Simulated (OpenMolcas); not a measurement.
# Au⁴⁺ among point charges: CASSCF and CASPT2 levels and susceptibility

Aim: the splitting of the states of Au⁴⁺ in the field of 5 point charges, its lowest levels with spin-orbit coupling and its magnetic susceptibility.

Program: OpenMolcas 26.06. Level of theory: state-averaged CASSCF and CASPT2, spin-orbit coupling by RASSI with atomic mean-field integrals. These are calculated values, not measurements, unless marked.

## 1. Starting point

| Quantity | Value |
| --- | --- |
| Species | Au⁴⁺ (gold, Z = 79, 75 electrons) |
| Basis | ANO-RCC-VDZP [7s6p4d2f], 59 functions |
| Scalar Hamiltonian | DKH2, point nucleus |
| Inactive shells | 1s 2s 2p 3s 3p 3d 4s 4p 4d 4f 5s 5p |
| Active space | 7 electrons in 5 orbitals (5d) |
| Some configurations of this space | 5d7 |
| Orbitals | optimised for each spin and parity, averaged over all roots |

Outer shells as boxes (Hund's rule):

5d7
```
5d [↑↓][↑↓][↑ ][↑ ][↑ ]
```

The ion sits among 5 point charges of -2 e arranged as a square pyramid (C4v), 1.81 Å from the ion, with the axial distance 1.937 Å.

Each step is its own input file, run in one work folder so that later steps find the files of earlier ones. Labels, J, g values, rates, χT and fits are worked out afterwards by a script from the matrices that RASSI stores.

## 2. Basis and integrals

Input file a.inp:

```
&GATEWAY
Coord
1

Au 0.0 0.0 0.0
Basis=ANO-RCC-VDZP
Group=NoSym
NoMove
AngMom=0.0 0.0 0.0
AMFI
XField
5 Angstrom 0
1.810000 0.000000 0.000000 -2.000000
0.000000 1.810000 0.000000 -2.000000
-1.810000 0.000000 0.000000 -2.000000
0.000000 -1.810000 0.000000 -2.000000
0.000000 0.000000 1.936700 -2.000000
&SEWARD
```

Started as:

```bash
OMP_NUM_THREADS=1 MOLCAS_MEM=1689 MOLCAS_PROJECT=a pymolcas a.inp > a.log
```

What it wrote:

```text
Basis set label: AU.ANO-RCC...7S6P4D2F.

      Electronic valence basis set:
      ------------------
      Associated Effective Charge  79.000000 au
      Associated Actual Charge     79.000000 au
      Nuclear Model: Point charge

      Shell  nPrim  nBasis  Cartesian Spherical Contaminant
         s      24       7        X
         p      21       6        X
         d      15       4                 X
         f      11       2                 X
                  Relativistic Douglas-Kroll-Hess integrals:
                    - DKH order of Hamiltonian: 2
                    - DKH order of Properties : 0
                  Atomic mean-field integrals
```

## 3. Reference wave functions, quartets, 10 roots

Input file a.inp:

```
&RASSCF
FileOrb=start.orb
Symmetry=1
Spin=4
nActEl=7 0 0
Inactive=34
Ras2=5
CIRoot=10 10 1
SDav=10
CIMx=300
Iter=120 100
PrWF=0.3
OrbListing=Nothing
MaxOrb=0
>>> COPY $Project.JobIph JOB001
```

start.orb holds the contracted functions of the basis, ordered by shell, or the orbitals of the step before.

What it wrote:

```text
Wave function specifications:
      -----------------------------

      Number of closed shell electrons          68
      Number of electrons in active shells       7
      Max number of holes in RAS1 space          0
      Max nr of electrons in RAS3 space          0
      Number of inactive orbitals               34
      Number of active orbitals                  5
      Number of secondary orbitals              20
      Spin quantum number                      1.5
      State symmetry                             1
Orbital specifications:
      -----------------------

      Symmetry species                           1
                                                 a
      Frozen orbitals                            0
      Inactive orbitals                         34
      Active orbitals                            5
      RAS1 orbitals                              0
      RAS2 orbitals                              5
      RAS3 orbitals                              0
      Secondary orbitals                        20
      Deleted orbitals                           0
      Number of basis functions                 59
      Number of CSFs                            10
      Number of root(s) required                10
      Iter CI   SX   CI       RASSCF       Energy    max ROT     max BLB   max BLB  Level Ln srch  Step   QN
          iter iter root      energy       change     param      element    value   shift minimum  type update
 Nr of preliminary CI iterations:   1
      Total energies have been shifted. Add               -19000.00 au
        1   1    9    0    -0.92673499    0.00E+00   1.96E-01*  39  52 1  6.52E-01*  0.00   0.00    SX    NO
        2   1    9    0    -1.42258625   -4.96E-01*  9.21E-02   34  47 1  1.37E-01*  0.00   0.00    SX    NO
        3   1    8    0    -1.45462128   -3.20E-02*  1.72E-02   39  52 1  4.19E-02*  0.00   0.00    SX    NO
        4   1    8    0    -1.45833197   -3.71E-03* -1.46E-02   34  47 1  1.93E-02*  0.00   0.00    SX    NO
        5   1    8    0    -1.45902025   -6.88E-04*  2.65E-03   33  46 1 -9.49E-03*  0.00   0.71    QN   YES
        6   1    7    0    -1.45920935   -1.89E-04* -1.65E-03   37  40 1 -1.17E-03*  0.00   1.10    QN   YES
        7   1    7    0    -1.45921603   -6.67E-06*  5.90E-04   37  40 1 -3.10E-04*  0.00   1.19    QN   YES
        8   1    6    0    -1.45921646   -4.31E-07* -3.04E-05   37  56 1  1.06E-04*  0.00   0.92    QN   YES
        9   1    5    0    -1.45921648   -1.69E-08*  1.20E-05   38  57 1 -1.65E-05   0.00   0.87    QN   YES
       10   1    3    0    -1.45921648   -5.71E-10   4.58E-07   37  50 1 -6.09E-07   0.00   1.00    QN   YES
      Convergence after 10 iterations
       11   1    3    0    -1.45921648    1.46E-11   4.58E-07   37  56 1  1.75E-07   0.00   1.00    QN   YES
      Natural orbitals and occupation numbers for root  1
      sym 1:   1.019253   1.980747   1.000000   1.980747   1.019253
      Natural orbitals and occupation numbers for root  2
      sym 1:   1.000000   1.023758   1.023758   1.976242   1.976242
      Natural orbitals and occupation numbers for root  3
      sym 1:   1.976242   1.023758   1.976242   1.023758   1.000000
::    RASSCF root number  1 Total energy: -19001.52454085
::    RASSCF root number  2 Total energy: -19001.51567888
::    RASSCF root number  3 Total energy: -19001.51567888
::    RASSCF root number  4 Total energy: -19001.49485641
::    RASSCF root number  5 Total energy: -19001.47354526
::    RASSCF root number  6 Total energy: -19001.47354526
::    RASSCF root number  7 Total energy: -19001.43985850
::    RASSCF root number  8 Total energy: -19001.41046615
::    RASSCF root number  9 Total energy: -19001.41046615
::    RASSCF root number 10 Total energy: -19001.33352843
```

## 4. CASSCF: doublets, 40 roots

Input file a.inp:

```
&RASSCF
FileOrb=start.orb
Symmetry=1
Spin=2
nActEl=7 0 0
Inactive=34
Ras2=5
CIRoot=40 40 1
SDav=40
CIMx=300
Iter=120 100
PrWF=0.3
OrbListing=Nothing
MaxOrb=0
>>> COPY $Project.JobIph JOB002
```

What it wrote:

```text
Wave function specifications:
      -----------------------------

      Number of closed shell electrons          68
      Number of electrons in active shells       7
      Max number of holes in RAS1 space          0
      Max nr of electrons in RAS3 space          0
      Number of inactive orbitals               34
      Number of active orbitals                  5
      Number of secondary orbitals              20
      Spin quantum number                      0.5
      State symmetry                             1
Orbital specifications:
      -----------------------

      Symmetry species                           1
                                                 a
      Frozen orbitals                            0
      Inactive orbitals                         34
      Active orbitals                            5
      RAS1 orbitals                              0
      RAS2 orbitals                              5
      RAS3 orbitals                              0
      Secondary orbitals                        20
      Deleted orbitals                           0
      Number of basis functions                 59
      Number of CSFs                            40
      Number of root(s) required                40
      Iter CI   SX   CI       RASSCF       Energy    max ROT     max BLB   max BLB  Level Ln srch  Step   QN
          iter iter root      energy       change     param      element    value   shift minimum  type update
 Nr of preliminary CI iterations:   1
      Total energies have been shifted. Add               -19000.00 au
        1   1    9    0    -1.35866917    0.00E+00  -4.10E-03   38  51 1 -8.46E-03*  0.00   0.00    SX    NO
        2   1    8    0    -1.35884253   -1.73E-04*  1.21E-03   32  47 1 -4.11E-03*  0.00   0.00    SX    NO
        3   1    8    0    -1.35885880   -1.63E-05*  6.55E-04   24  56 1 -1.55E-03*  0.00   0.00    SX    NO
        4   1    7    0    -1.35886274   -3.94E-06*  3.28E-04   32  47 1 -8.49E-04*  0.00   0.00    SX    NO
        5   1    7    0    -1.35886379   -1.05E-06*  1.11E-04   32  47 1  4.26E-04*  0.00   0.66    QN   YES
        6   1    4    0    -1.35886418   -3.94E-07* -2.64E-06   38  57 1 -7.68E-06   0.00   1.00    QN   YES
        7   1    4    0    -1.35886418   -9.82E-11  -7.25E-07   38  57 1  3.12E-06   0.00   0.70    QN   YES
      Convergence after  7 iterations
        8   1    4    0    -1.35886418   -1.09E-11  -7.25E-07   37  40 1 -2.78E-07   0.00   0.70    QN   YES
      Natural orbitals and occupation numbers for root  1
      sym 1:   1.969601   0.071263   1.012065   1.973536   1.973536
      Natural orbitals and occupation numbers for root  2
      sym 1:   1.948660   0.093190   1.954869   1.028423   1.974859
      Natural orbitals and occupation numbers for root  3
      sym 1:   1.948660   0.093190   1.974859   1.028423   1.954869
::    RASSCF root number  1 Total energy: -19001.49644593
::    RASSCF root number  2 Total energy: -19001.48141103
::    RASSCF root number  3 Total energy: -19001.48141103
::    RASSCF root number  4 Total energy: -19001.46973891
::    RASSCF root number  5 Total energy: -19001.45721004
::    RASSCF root number  6 Total energy: -19001.44224876
::    RASSCF root number  7 Total energy: -19001.44224876
::    RASSCF root number  8 Total energy: -19001.44129426
::    RASSCF root number  9 Total energy: -19001.43012616
::    RASSCF root number 10 Total energy: -19001.42029531
::    RASSCF root number 11 Total energy: -19001.42029531
::    RASSCF root number 12 Total energy: -19001.41060574
::    RASSCF root number 13 Total energy: -19001.40442874
::    RASSCF root number 14 Total energy: -19001.40442874
::    RASSCF root number 15 Total energy: -19001.40147386
::    RASSCF root number 16 Total energy: -19001.40136443
::    RASSCF root number 17 Total energy: -19001.39688907
::    RASSCF root number 18 Total energy: -19001.38919452
::    RASSCF root number 19 Total energy: -19001.38132120
::    RASSCF root number 20 Total energy: -19001.38132120
::    RASSCF root number 21 Total energy: -19001.37527733
::    RASSCF root number 22 Total energy: -19001.37527733
::    RASSCF root number 23 Total energy: -19001.35611057
::    RASSCF root number 24 Total energy: -19001.35397211
::    RASSCF root number 25 Total energy: -19001.34730275
::    RASSCF root number 26 Total energy: -19001.34704615
::    RASSCF root number 27 Total energy: -19001.34704615
::    RASSCF root number 28 Total energy: -19001.34311564
::    RASSCF root number 29 Total energy: -19001.31815137
::    RASSCF root number 30 Total energy: -19001.31815137
```

## 5. State interaction with spin-orbit coupling

Input file a.inp:

```
&RASSI
NrOfJobIphs=2 10 40
1 2 3 4 5 6 7 8 9 10
1 2 3 4 5 6 7 8 9 10 11 12 13 14 15 16 17 18 19 20 21 22 23 24 25 26 27
28 29 30 31 32 33 34 35 36 37 38 39 40
IphNames
JOB001
JOB002
EJob
SpinOrbit
DIPRint=1.0
SOCoupling=1000.0
Subsets=2
Property=9
'ANGMOM' 1 'ANGMOM' 2 'ANGMOM' 3 'MLTPL  1' 1 'MLTPL  1' 2 'MLTPL  1' 3
'AMFI' 1 'AMFI' 2 'AMFI' 3
SOProperty=3
'ANGMOM' 1 'ANGMOM' 2 'ANGMOM' 3
```

What it wrote:

```text
SPIN-FREE ENERGIES:
  (Shifted by EMIN (a.u.) =     -19001.5245408507)

 SF State       Relative EMIN(au)   Rel lowest level(eV)    D:o, cm**(-1)      L_eff

     1             0.0000000000        0.0000000000              0.0000         2.8
     2             0.0088619729        0.2411465662           1944.9782         2.7
     3             0.0088619729        0.2411465662           1944.9782         2.7
    11             0.0280949184        0.7645016770           6166.1219         3.9
     4             0.0296844439        0.8077548682           6514.9824         2.9
    12             0.0431298226        1.1736222608           9465.9019         3.9
    13             0.0431298226        1.1736222608           9465.9019         3.9
     5             0.0509955928        1.3876607720          11192.2389         2.6
     6             0.0509955928        1.3876607720          11192.2389         2.6
    14             0.0548019441        1.4912368671          12027.6365         3.5
    15             0.0673308087        1.8321646420          14777.4044         4.3
    16             0.0822920901        2.2392818477          18061.0261         4.5
    17             0.0822920901        2.2392818477          18061.0261         4.5
    18             0.0832465870        2.2652550324          18270.5140         2.1
     7             0.0846823479        2.3043240768          18585.6271         2.9
    19             0.0944146887        2.5691545612          20721.6290         3.3
    20             0.1042455453        2.8366657973          22879.2526         3.1
    21             0.1042455453        2.8366657973          22879.2526         3.1
    22             0.1139351107        3.1003323038          25005.8664         4.0
     8             0.1140746960        3.1041306131          25036.5018         2.0
     9             0.1140746960        3.1041306131          25036.5018         2.0
    23             0.1201121078        3.2684169584          26361.5606         4.3
    24             0.1201121078        3.2684169584          26361.5606         4.3
    25             0.1230669944        3.3488235201          27010.0832         4.4
    26             0.1231764255        3.3518012906          27034.1006         4.5
    27             0.1276517794        3.4735818750          28016.3272         3.1
    28             0.1353463308        3.6829612857          29705.0861         3.5
    29             0.1432196556        3.8972053657          31433.0811         3.5
    30             0.1432196556        3.8972053657          31433.0811         3.5
    31             0.1492635210        4.0616673225          32759.5562         3.0
    32             0.1492635210        4.0616673225          32759.5562         3.0
    33             0.1684302827        4.5832214783          36966.1742         3.1
    34             0.1705687419        4.6414119170          37435.5117         3.8
    35             0.1772381025        4.8228944635          38899.2672         4.2
    36             0.1774946983        4.8298767927          38955.5835         4.2
    37             0.1774946983        4.8298767927          38955.5835         4.2
    38             0.1814252094        4.9368314473          39818.2309         4.5
    10             0.1910124227        5.1977128125          41922.3811         1.3
    39             0.2063894836        5.6161439560          45297.2558         3.0
    40             0.2063894836        5.6161439560          45297.2558         3.0
Eigenvalues of complex Hamiltonian:
   -----------------------------------
  (Shifted by EMIN (a.u.) =     -19001.5245408507)

 SO State       Relative EMIN(au)   Rel lowest level(eV)    D:o, cm**(-1)     J-value

     1            -0.0539298847        0.0000000000              0.0000         4.0
     2            -0.0539298847        0.0000000000              0.0000         4.0
     3            -0.0475281605        0.1741997904           1405.0161         3.8
     4            -0.0475281605        0.1741997904           1405.0161         3.8
     5            -0.0351698657        0.5104861222           4117.3482         3.5
     6            -0.0351698657        0.5104861222           4117.3482         3.5
     7            -0.0288433460        0.6826394935           5505.8588         2.8
     8            -0.0288433460        0.6826394935           5505.8588         2.8
     9            -0.0187773789        0.9565484115           7715.0832         2.6
    10            -0.0187773789        0.9565484115           7715.0832         2.6
    11            -0.0138927189        1.0894667829           8787.1422         2.3
    12            -0.0138927189        1.0894667829           8787.1422         2.3
    13             0.0010633093        1.4964410413          12069.6110         2.4
    14             0.0010633093        1.4964410413          12069.6110         2.4
    15             0.0103610403        1.7494451917          14110.2271         2.0
    16             0.0103610403        1.7494451917          14110.2271         2.0
    17             0.0129522494        1.8199555835          14678.9317         2.6
    18             0.0129522494        1.8199555835          14678.9317         2.6
    19             0.0357923307        2.4414658584          19691.7502         2.2
    20             0.0357923307        2.4414658584          19691.7502         2.2
    21             0.0408482829        2.5790453247          20801.4034         2.4
    22             0.0408482829        2.5790453247          20801.4034         2.4
    23             0.0425956270        2.6265929820          21184.9011         2.8
    24             0.0425956270        2.6265929820          21184.9011         2.8
    25             0.0436157137        2.6543509536          21408.7842         2.5
    26             0.0436157137        2.6543509536          21408.7842         2.5
    27             0.0483613797        2.7834871037          22450.3375         2.7
    28             0.0483613797        2.7834871037          22450.3375         2.7
    29             0.0501943303        2.8333642298          22852.6237         1.9
    30             0.0501943303        2.8333642298          22852.6237         1.9
    31             0.0550997662        2.9668479434          23929.2424         2.2
    32             0.0550997662        2.9668479434          23929.2424         2.2
    33             0.0582299731        3.0520252121          24616.2434         2.4
    34             0.0582299731        3.0520252121          24616.2434         2.4
    35             0.0642141761        3.2148636691          25929.6242         2.1
    36             0.0642141761        3.2148636691          25929.6242         2.1
    37             0.0677638937        3.3114564074          26708.6972         2.6
    38             0.0677638937        3.3114564074          26708.6972         2.6
    39             0.0710313071        3.4003672556          27425.8115         3.0
    40             0.0710313071        3.4003672556          27425.8115         3.0
    41             0.0834572913        3.7384955100          30152.9998         3.2
Weights of the five most important spin-orbit-free states for each spin-orbit state.

 SO State  Total energy (au)           Spin-free states, spin, and weights
 -------------------------------------------------------------------------------------------------------
    1        -0.053930       1 1.5  0.4904    3 1.5  0.1243    2 1.5  0.1243   11 0.5  0.1226   12 0.5  0.0276
    2        -0.053930       1 1.5  0.4904    2 1.5  0.1243    3 1.5  0.1243   11 0.5  0.1226   12 0.5  0.0276
    3        -0.047528       3 1.5  0.2645    2 1.5  0.2645    1 1.5  0.1902   12 0.5  0.0575   13 0.5  0.0575
    4        -0.047528       3 1.5  0.2645    2 1.5  0.2645    1 1.5  0.1902   12 0.5  0.0575   13 0.5  0.0575
    5        -0.035170       2 1.5  0.2554    3 1.5  0.2554    4 1.5  0.2053   14 0.5  0.0587    7 1.5  0.0373
    6        -0.035170       2 1.5  0.2554    3 1.5  0.2554    4 1.5  0.2053   14 0.5  0.0587    7 1.5  0.0373
    7        -0.028843      11 0.5  0.2130    4 1.5  0.1576    5 1.5  0.1139    6 1.5  0.1139    2 1.5  0.0903
    8        -0.028843      11 0.5  0.2130    4 1.5  0.1576    5 1.5  0.1139    6 1.5  0.1139    2 1.5  0.0903
    9        -0.018777       4 1.5  0.2219    5 1.5  0.1499    6 1.5  0.1499   15 0.5  0.1134    3 1.5  0.0711
   10        -0.018777       4 1.5  0.2219    5 1.5  0.1499    6 1.5  0.1499   15 0.5  0.1134    3 1.5  0.0711
   11        -0.013893       1 1.5  0.4727   13 0.5  0.0856   12 0.5  0.0856   20 0.5  0.0665   21 0.5  0.0665
   12        -0.013893       1 1.5  0.4727   13 0.5  0.0856   12 0.5  0.0856   20 0.5  0.0665   21 0.5  0.0665
```

These steps: 12 s of run time, 1 thread of Arm Neoverse V1, shared host.

States without spin-orbit coupling:

| state | degeneracy | E (cm-1) | free-ion L (%) |
| --- | --- | --- | --- |
| quartet | 1 | 0 | F (89) |
| quartet | 2 | 1945 | F (83) |
| doublet | 1 | 6166 | G (46) |
| quartet | 1 | 6515 | F (100) |
| doublet | 2 | 9466 | H (43) |
| quartet | 2 | 11192 | F (75) |
| doublet | 1 | 12028 | G (36) |
| doublet | 1 | 14777 | G (61) |
| doublet | 2 | 18061 | H (58) |
| doublet | 1 | 18271 | P (72) |
| quartet | 1 | 18586 | F (100) |
| doublet | 1 | 20722 | G (39) |
| doublet | 2 | 22879 | F (23) |
| doublet | 1 | 25006 | G (84) |
| quartet | 2 | 25037 | P (57) |
| doublet | 2 | 26362 | G (58) |
| doublet | 1 | 27010 | H (50) |
| doublet | 1 | 27034 | H (64) |
| doublet | 1 | 28016 | D (47) |
| doublet | 1 | 29705 | D (53) |
| doublet | 2 | 31433 | D (37) |
| doublet | 2 | 32760 | P (41) |
| doublet | 1 | 36966 | D (64) |
| doublet | 1 | 37436 | G (55) |

With spin-orbit coupling:

| E (cm-1) | Degeneracy | 2S+1 | g |
| --- | --- | --- | --- |
| 0.0 | 2 | 4 | 1.50 5.78 5.78 |
| 1405 | 2 | 4 | 0.18 0.18 4.05 |
| 4117 | 2 | 4 | 1.40 1.40 5.90 |
| 5506 | 2 | 4 | 1.17 3.95 3.95 |
| 7715 | 2 | 4 | 0.81 3.83 3.83 |
| 8787 | 2 | 4 | 0.96 0.96 3.95 |
| 12070 | 2 | 4 | 3.07 3.07 3.17 |
| 14110 | 2 | 4 | 0.31 0.69 0.69 |
| 14679 | 2 | 4 | 2.02 3.51 3.51 |
| 19692 | 2 | 4 | 1.31 2.18 2.18 |
| 20801 | 2 | 4 | 0.71 2.36 2.36 |
| 21185 | 2 | 2 | 0.61 1.15 1.15 |
| 21409 | 2 | 4 | 0.12 1.64 1.64 |
| 22450 | 2 | 2 | 0.94 2.77 2.77 |
| 22853 | 2 | 4 | 0.60 0.60 0.81 |
| 23929 | 2 | 2 | 1.50 1.57 1.57 |
| 24616 | 2 | 4 | 0.53 1.50 1.50 |
| 25930 | 2 | 4 | 0.30 0.30 0.45 |
| 26709 | 2 | 4 | 0.13 0.65 0.65 |
| 27426 | 2 | 2 | 0.86 1.16 1.16 |
| 30153 | 2 | 2 | 1.37 1.37 2.33 |
| 31320 | 2 | 2 | 2.33 2.33 2.67 |
| 32456 | 2 | 4 | 1.19 1.19 1.21 |
| 33029 | 2 | 4 | 0.45 0.45 0.85 |

The table of states holds 24 of 37 computed; the rest, higher up, is left out. Principal g values are given for doublets only; a zero marks a field direction without first-order Zeeman splitting.

Powder χT (cm³ K/mol): 2.17 at 2 K, 2.17 at 5 K, 2.18 at 10 K, 2.20 at 20 K, 2.26 at 50 K, 2.36 at 100 K, 2.46 at 150 K, 2.56 at 200 K, 2.65 at 250 K, 2.75 at 300 K.

(Continued in part 2 of 2.)
